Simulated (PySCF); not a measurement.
# GeHBr (SMILES [GeH][Br]): levels of theory compared

Aim: a comparison of 6 runs (B2PLYP/STO-6G, B3LYP/STO-6G, M06-2X/STO-6G, PBE0/STO-6G, wB97X-V/STO-6G, NEVPT2(2,2)/STO-6G) of GeHBr. The job is set up through a Python script.

Program for the calculation: PySCF 2.14.0.

6 further runs of the same task are left out: 6 set aside as unsound or not needed.

**1. Starting point**

The species is GeHBr (3 atoms), meant as a singlet with charge 0. SMILES: `[GeH][Br]`. The coordinates come from a PBE0-D4/def2-TZVP relaxation.

Bond lengths: Ge1–Br2 2.339 Å, Ge1–H3 1.598 Å. Angles: Br2–Ge1–H3 93.3°.

**2. The energy at B2PLYP/STO-6G (run 1)**

Input file run.py:

```python
# [GeH][Br]
from pyscf import gto, dft, mp

mol = gto.M(
    atom='Ge 0.359400 -0.859900 0.094000; Br 0.673600 1.417200 0.525900; H -1.044000 -0.622200 -0.633200',
    max_memory=1860,
    verbose=4,
    basis='sto-6g',
)

mf = dft.RKS(mol, xc='0.53*HF + 0.47*B88, 0.73*LYP')
mf.grids.level = 5
mf.conv_tol = 1e-10
mf.kernel()
if not mf.converged:
    mf = mf.newton().run(mf.mo_coeff, mf.mo_occ)

pt = mp.MP2(mf, frozen=18).run()
e_final = mf.e_tot + 0.27 * pt.e_corr
print('PT2 part  %.8f' % (0.27 * pt.e_corr))
print('Final energy', e_final)
```

The run is started by

```sh
OMP_NUM_THREADS=1 python run.py
```

The log of the run:

```text
PySCF version 2.14.0

[INPUT] num. atoms = 3
[INPUT] num. electrons = 68
[INPUT] charge = 0
[INPUT] spin (= nelec alpha-beta = 2S) = 0
[INPUT] symmetry False subgroup None
[INPUT] Mole.unit = angstrom
[INPUT] Symbol           X                Y                Z      unit          X                Y                Z       unit  Magmom
[INPUT]  1 Ge     0.359400000000  -0.859900000000   0.094000000000 AA    0.679167569169  -1.624975494513   0.177634255709 Bohr   0.0
[INPUT]  2 Br     0.673600000000   1.417200000000   0.525900000000 AA    1.272919517507   2.678119863734   0.993806968909 Bohr   0.0
[INPUT]  3 H     -1.044000000000  -0.622200000000  -0.633200000000 AA   -1.972874074046  -1.175787594704  -1.196574582075 Bohr   0.0

nuclear repulsion = 270.365367795321
number of shells = 17
number of NR pGTOs = 222
number of NR cGTOs = 37
basis = sto-6g
ecp = {}

******** <class 'pyscf.dft.rks.RKS'> ********
method = RKS
initial guess = minao
damping factor = 0
level_shift factor = 0
DIIS = <class 'pyscf.scf.diis.CDIIS'>
diis_start_cycle = 1
diis_space = 8
diis_damp = 0
SCF conv_tol = 1e-10
SCF conv_tol_grad = None
SCF max_cycles = 50
direct_scf = True
direct_scf_tol = 1e-13
XC library pyscf.dft.libxc version 7.0.0
    S. Lehtola, C. Steigemann, M. J.T. Oliveira, and M. A.L. Marques.,  SoftwareX 7, 1–5 (2018)
XC functionals = 0.53*HF + 0.47*B88, 0.73*LYP
    A. D. Becke.,  Phys. Rev. A 38, 3098 (1988)
    C. Lee, W. Yang, and R. G. Parr.,  Phys. Rev. B 37, 785 (1988)
    B. Miehlich, A. Savin, H. Stoll, and H. Preuss.,  Chem. Phys. Lett. 157, 200 (1989)
radial grids:
    Treutler-Ahlrichs [JCP 102, 346 (1995); DOI:10.1063/1.469408] (M4) radial grids

becke partition: Becke, JCP 88, 2547 (1988); DOI:10.1063/1.454033
pruning grids: <function nwchem_prune>
grids dens level: 5
symmetrized grids: False
atomic radii adjust function: <function treutler_atomic_radii_adjust>
small_rho_cutoff = 0
Set gradient conv threshold to 1e-05
Initial guess from minao.
tot grids = 113016
init E= -4621.36483531883
  HOMO = -0.536630442604591  LUMO = -0.394130425087658  gap/eV = 3.87762
cycle= 1 E= -4626.4731745285  delta_E= -5.11  |g|= 0.326  |ddm|=    2
  HOMO = -0.149815571911686  LUMO = 0.0370878656214395  gap/eV = 5.08590
cycle= 2 E= -4626.51455409256  delta_E= -0.0414  |g|= 0.106  |ddm|= 1.02
  HOMO = -0.179038072580122  LUMO = 0.061097388912086  gap/eV = 6.53442
cycle= 3 E= -4626.52184172002  delta_E= -0.00729  |g|= 0.0346  |ddm|= 0.379
  HOMO = -0.185637930267408  LUMO = 0.0493012539834801  gap/eV = 6.39302
cycle= 4 E= -4626.52263992843  delta_E= -0.000798  |g|= 0.0049  |ddm|= 0.0964
  HOMO = -0.185463788416151  LUMO = 0.050380567768538  gap/eV = 6.41765
cycle= 5 E= -4626.52266724423  delta_E= -2.73e-05  |g|= 0.00158  |ddm|= 0.0195
  HOMO = -0.185719473187723  LUMO = 0.0499983793917886  gap/eV = 6.41421
cycle= 6 E= -4626.52266991213  delta_E= -2.67e-06  |g|= 0.000309  |ddm|= 0.0065
  HOMO = -0.185715576301559  LUMO = 0.0499824873691684  gap/eV = 6.41367
cycle= 7 E= -4626.52267014161  delta_E= -2.29e-07  |g|= 0.000105  |ddm|= 0.00193
  HOMO = -0.1857165438743  LUMO = 0.0499878404472811  gap/eV = 6.41384
cycle= 8 E= -4626.522670174  delta_E= -3.24e-08  |g|= 2.83e-05  |ddm|= 0.000794
  HOMO = -0.185716688234921  LUMO = 0.0499856390558079  gap/eV = 6.41379
cycle= 9 E= -4626.52267017609  delta_E= -2.1e-09  |g|= 1.6e-06  |ddm|= 0.000246
  HOMO = -0.185716793401283  LUMO = 0.0499861303577948  gap/eV = 6.41380
cycle= 10 E= -4626.5226701761  delta_E= -6.37e-12  |g|= 2.82e-07  |ddm|= 8.81e-06
  HOMO = -0.185716794253078  LUMO = 0.0499861181326113  gap/eV = 6.41380
Extra cycle  E= -4626.5226701761  delta_E= 9.09e-13  |g|= 1.08e-07  |ddm|= 1.01e-06
converged SCF energy = -4626.5226701761

******** <class 'pyscf.mp.mp2.RMP2'> ********
nocc = 16, nmo = 19
frozen orbitals 18
E(RMP2) = -4626.57621373375  E_corr = -0.0535435576572199
E(SCS-RMP2) = -4626.58229751512  E_corr = -0.0596273390215598
E_corr(same-spin) = -0.00533645788512014
E_corr(oppo-spin) = -0.0482070997720998
PT2 part  -0.01445676
Final energy -4626.537126936664
```

Wall time 5.7 s (1 thread of Intel Xeon Platinum 8488C (Sapphire Rapids), shared host); peak memory 0.25 GiB.

**3. A single-point energy at B3LYP/STO-6G (run 2)**

Input file run.py:

```python
from pyscf import gto, dft

mol = gto.Mole()
mol.atom = [
    ('Ge', (0.359400, -0.859900, 0.094000)),
    ('Br', (0.673600, 1.417200, 0.525900)),
    ('H', (-1.044000, -0.622200, -0.633200)),
]
mol.verbose = 3
mol.basis = 'sto-6g'
mol.max_memory = 1860
mol.spin = 0
mol.build()

ks = dft.RKS(mol, xc='b3lyp')
ks.conv_tol = 1e-10
ks.grids.level = 5
ks.kernel()
if not ks.converged:
    ks = ks.newton().run(ks.mo_coeff, ks.mo_occ)

energy = ks.e_tot
print('Final energy', energy)
```

The run is started by

```sh
OMP_NUM_THREADS=1 python run.py
```

The log of the run:

```text
converged SCF energy = -4627.20013235429
Final energy -4627.200132354292
```

Wall time 6 s (1 thread of Intel Xeon Platinum 8488C (Sapphire Rapids), shared host); peak memory 0.25 GiB.

Runs 3 to 5 aren't shown in full; the table further down has their settings and results.

**4. The energy at NEVPT2(2,2)/STO-6G (run 6)**

Input file job.py:

```python
# [GeH][Br]
import numpy
from pyscf import gto, scf, mp, mcscf, mrpt

molecule = gto.M(
    atom=[
    ('Ge', (0.359400, -0.859900, 0.094000)),
    ('Br', (0.673600, 1.417200, 0.525900)),
    ('H', (-1.044000, -0.622200, -0.633200)),
],
    charge=0,
    basis='sto-6g',
    max_memory=1860,
    verbose=3,
)

mf = molecule.RHF()
mf.conv_tol = 1e-10
mf.kernel()
if not mf.converged:
    mf = mf.newton().run(mf.mo_coeff, mf.mo_occ)

pt = mp.MP2(scf.addons.convert_to_uhf(mf)).run()
noons, natorbs = mcscf.addons.make_natural_orbitals(pt)
print('natural occupations', numpy.round(noons[:40], 4))
cas = mcscf.CASSCF(mf, 2, 2)
cas.fix_spin_(ss=0.0)
cas.natorb = True
cas.kernel(natorbs)
e_pt2 = mrpt.NEVPT(cas).kernel()
e_tot = cas.e_tot + e_pt2
print('E = %.10f Eh' % e_tot)
```

The run is started by

```sh
OMP_NUM_THREADS=1 python job.py
```

The log of the run:

```text
converged SCF energy = -4624.48119047707
E(UMP2) = -4624.5174709661  E_corr = -0.0362804890252853
E(SCS-UMP2) = -4624.52221571198  E_corr = -0.0410252349072564
natural occupations [2.     2.     2.     2.     2.     2.     2.     2.     2.     2.
 2.     2.     2.     2.     2.     2.     2.     2.     2.     2.
 2.     2.     1.9999 1.9999 1.9999 1.9999 1.9998 1.9998 1.9996 1.9993
 1.9937 1.9903 1.9858 1.9796 0.019  0.0187 0.0149]
CASSCF energy = -4624.49367446914
CASCI E = -4624.49367446914  E(CI) = -1.18270574800590  S^2 = 0.0000000
Sr    (-1)',   E = -0.00000000000013
Si    (+1)',   E = -0.00000000006482
Sijrs (0)  ,   E = -0.01781634697788
Sijr  (+1) ,   E = -0.00479842440883
Srsi  (-1) ,   E = -0.00066842670231
Srs   (-2) ,   E = -0.00252244479689
Sij   (+2) ,   E = -0.00078056061720
Sir   (0)' ,   E = -0.00032150926492
Nevpt2 Energy = -0.026907712832986
E = -4624.5205821820 Eh
```

Wall time 2.3 s (1 thread of Intel Xeon Platinum 8488C (Sapphire Rapids), shared host); peak memory 0.12 GiB.

**5. All runs side by side**

```
run               level  frozen core orbitals  nlc grid   energy (Eh)  dipole moment (D) of the reference  HOMO energy (eV)  LUMO energy (eV)  wall time
  1       B2PLYP/STO-6G                    18         –  -4626.537127                                1.73             -5.05              1.36      5.7 s
  2        B3LYP/STO-6G                     –         –  -4627.200132                                1.24             -3.52             -0.28        6 s
  3       M06-2X/STO-6G                     –         –  -4627.144697                                1.62             -5.19              0.72      7.2 s
  4         PBE0/STO-6G                     –         –  -4626.778660                                1.36             -3.94             -0.11      5.7 s
  5      wB97X-V/STO-6G                     –         1  -4626.902978                                1.63             -6.30              2.17       43 s
  6  NEVPT2(2,2)/STO-6G                     –         –  -4624.520582                                2.22             -6.66              3.82      2.3 s
```

**6. What came out**

| quantity | value |
| --- | --- |
| run 6: total energy | -4624.52058 Eh |
| run 6: dipole moment (Hartree–Fock density) | 2.22 D |
| run 6: HOMO energy (Hartree–Fock orbitals) | -6.66 eV |
| run 6: LUMO energy (Hartree–Fock orbitals) | 3.82 eV |
| run 6: HOMO–LUMO gap (Hartree–Fock orbitals) | 10.48 eV |

**Reading.** Over runs 1, 2, 3, 4, 5 the dipole moment (its size) runs from 1.24 D (B3LYP/STO-6G) to 1.73 D (B2PLYP/STO-6G). A double hybrid's value is that of its SCF part. Over runs 1, 2, 3, 4, 5 the HOMO–LUMO gap runs from 3.24 eV (B3LYP/STO-6G) to 8.46 eV (wB97X-V/STO-6G). Totals of different functionals can't be ranked against each other. In runs 1, 2, 3, 4, 5, 6 the basis is minimal, so the values are rough. All runs together took 70 s, the longest 43 s.
